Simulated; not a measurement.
# SiO2: Y on a Si site

What does Y on a Si site do to the electrons of SiO2 (I-42d host)? The defect is relaxed in a supercell and its densities are compared with the perfect crystal's.

Computed with an electronic-structure code (DFT PBE, scalar-relativistic, plane waves, PAW, unless a step's input says otherwise).

**1. The system as given**

It takes space group I-42d (No. 122, tetragonal). The conventional cell has a = 4.748 Å, b = 4.748 Å, c = 7.488 Å, α = 90.00°, β = 90.00°, γ = 90.00°. Si (site symmetry -4) has 4 O at 1.62 Å in its first shell of neighbours. O (site symmetry 2) has 2 Si at 1.62 Å in its first shell of neighbours.

Coordinates:

```cif
data_structure
_symmetry_space_group_name_H-M 'I-42d'
_symmetry_Int_Tables_number 122
_cell_length_a 4.7481
_cell_length_b 4.7481
_cell_length_c 7.4880
_cell_angle_alpha 90.000
_cell_angle_beta 90.000
_cell_angle_gamma 90.000
_cell_volume 168.81
loop_
_atom_site_label
_atom_site_type_symbol
_atom_site_symmetry_multiplicity
_atom_site_Wyckoff_symbol
_atom_site_fract_x
_atom_site_fract_y
_atom_site_fract_z
_atom_site_occupancy
Si1 Si 4 a 0.00000 0.50000 0.25000 1
O1 O 8 d 0.37662 0.75000 0.62500 1
```

The runs take a perfect supercell of 48 atoms; the defect goes to fractional position (0.000, 0.000, 0.000).

**2. The perfect supercell**

Contents of input.yaml:

```yaml
crystal:
  lattice:
    - [9.4962, 0.0, 0.0]
    - [0.0, 9.4962, 0.0]
    - [-4.7481, -4.7481, 7.488]
  atoms:
    - { symbol: Si, position: [0.0, 0.0, 0.0] }
    - { symbol: Si, position: [0.0, 0.0, 0.5] }
    - { symbol: Si, position: [0.5, 0.0, 0.5] }
    - { symbol: Si, position: [0.5, 0.0, 0.0] }
    - { symbol: Si, position: [0.0, 0.5, 0.5] }
    - { symbol: Si, position: [0.0, 0.5, 0.0] }
    - { symbol: Si, position: [0.5, 0.5, 0.0] }
    - { symbol: Si, position: [0.5, 0.5, 0.5] }
    - { symbol: Si, position: [0.125, 0.375, 0.25] }
    - { symbol: Si, position: [0.125, 0.375, 0.75] }
    - { symbol: Si, position: [0.625, 0.375, 0.75] }
    - { symbol: Si, position: [0.625, 0.375, 0.25] }
    - { symbol: Si, position: [0.125, 0.875, 0.75] }
    - { symbol: Si, position: [0.125, 0.875, 0.25] }
    - { symbol: Si, position: [0.625, 0.875, 0.25] }
    - { symbol: Si, position: [0.625, 0.875, 0.75] }
    - { symbol: O, position: [0.3125, 0.49919, 0.375] }
    - { symbol: O, position: [0.3125, 0.49919, 0.875] }
    - { symbol: O, position: [0.8125, 0.49919, 0.875] }
    - { symbol: O, position: [0.8125, 0.49919, 0.375] }
    - { symbol: O, position: [0.3125, 0.99919, 0.875] }
    - { symbol: O, position: [0.3125, 0.99919, 0.375] }
    - { symbol: O, position: [0.8125, 0.99919, 0.375] }
    - { symbol: O, position: [0.8125, 0.99919, 0.875] }
    - { symbol: O, position: [0.12419, 0.1875, 0.125] }
    - { symbol: O, position: [0.12419, 0.1875, 0.625] }
    - { symbol: O, position: [0.62419, 0.1875, 0.625] }
    - { symbol: O, position: [0.62419, 0.1875, 0.125] }
    - { symbol: O, position: [0.12419, 0.6875, 0.625] }
    - { symbol: O, position: [0.12419, 0.6875, 0.125] }
    - { symbol: O, position: [0.62419, 0.6875, 0.125] }
    - { symbol: O, position: [0.62419, 0.6875, 0.625] }
    - { symbol: O, position: [0.0625, 0.37581, 0.375] }
    - { symbol: O, position: [0.0625, 0.37581, 0.875] }
    - { symbol: O, position: [0.5625, 0.37581, 0.875] }
    - { symbol: O, position: [0.5625, 0.37581, 0.375] }
    - { symbol: O, position: [0.0625, 0.87581, 0.875] }
    - { symbol: O, position: [0.0625, 0.87581, 0.375] }
    - { symbol: O, position: [0.5625, 0.87581, 0.375] }
    - { symbol: O, position: [0.5625, 0.87581, 0.875] }
    - { symbol: O, position: [0.00081, 0.4375, 0.125] }
    - { symbol: O, position: [0.00081, 0.4375, 0.625] }
    - { symbol: O, position: [0.50081, 0.4375, 0.625] }
    - { symbol: O, position: [0.50081, 0.4375, 0.125] }
    - { symbol: O, position: [0.00081, 0.9375, 0.625] }
    - { symbol: O, position: [0.00081, 0.9375, 0.125] }
    - { symbol: O, position: [0.50081, 0.9375, 0.125] }
    - { symbol: O, position: [0.50081, 0.9375, 0.625] }
basis:
  ecutwfc: 420
  fft_grid_basis: typed
kpoints:
  mp_grid: { grid: [2, 2, 2] }
hamiltonian:
  xc: pbe
  pseudopotentials: { kind: paw }
scf:
  occupations: { method: gaussian, width: 0.05 }
output:
  forces: true
  stress: false
  eigenvalues: true
  bader: false
  write_density: true
  volumetric_format: npy
```

Run with:

```
$ dft run input.yaml --threads 4 --pin off --max-ram 10240MiB --backend cpu --events-out ev --progress --plain --runs-dir out
```

Standard output, cut to the lines that bear on the results:

```text
Warning: RAYON_NUM_THREADS=4 ignored (pool sized by the plan → 4); use --threads N
[...]
Pseudopotentials: kind: paw
Pseudopotential: Si, paw, valence charge 4, recommended cutoff 420 eV (normal), Si.paw
Pseudopotential: O, paw, valence charge 6, recommended cutoff 420 eV (normal), O.paw
Functional definition: PBE
[...]
Crystal: 48 atoms, lattice volume = 675.251 Å³
Basis set: ecut = 420 eV, 13185 PW (Γ), exchange–correlation on 128×128×144 points (8 copies of the dense FFT grid, shifted against one another)
Bands: 176, of which v1, the nominal top of the filled ones, is band 128 counted from 1 (127 counted from 0)
Symmetry: 64 space group operations
Space group: I-42d (ITA 122), of the structure as read, at distance tolerance 8.8e-5 Å
[...]
SCF iter   6: F=-28384.994834 eV  HF=-28384.994834 eV  |F-HF|=9.50e-9  |Δ(HF+E_count)|=   1.01e-7  Δρ=2.79e-6  dr2=3.41e-8  ethr=3.74e-11  ⟨swp⟩=9.2  Hψ=2680  notcnv=0
[...]
SCF converged after 6 iterations
Free energy (F): -28384.994834 eV
[...]
E sigma→0 (E₀):  -28384.994834 eV
Fermi energy:    4.190209 eV
[...]
--- Forces (eV/Å), atoms counted from 1 ---
  atom   1  Si    -0.00000000     0.00000000     0.00000000
  atom   2  Si    -0.00000000     0.00000000     0.00000000
  atom   3  Si    -0.00000000     0.00000000    -0.00000000
  atom   4  Si    -0.00000000     0.00000000    -0.00000000
  atom   5  Si    -0.00000000     0.00000000    -0.00000000
  atom   6  Si    -0.00000000     0.00000000    -0.00000000
  atom   7  Si    -0.00000000     0.00000000     0.00000000
  atom   8  Si    -0.00000000     0.00000000     0.00000000
[...]
--- Band table (eV) ---
[...]
```

Run time: 8.4 s. Hardware: 4 threads of Arm Neoverse V1, shared host; peak memory 2.3 GiB.

(Continued in part 2 of 4.)
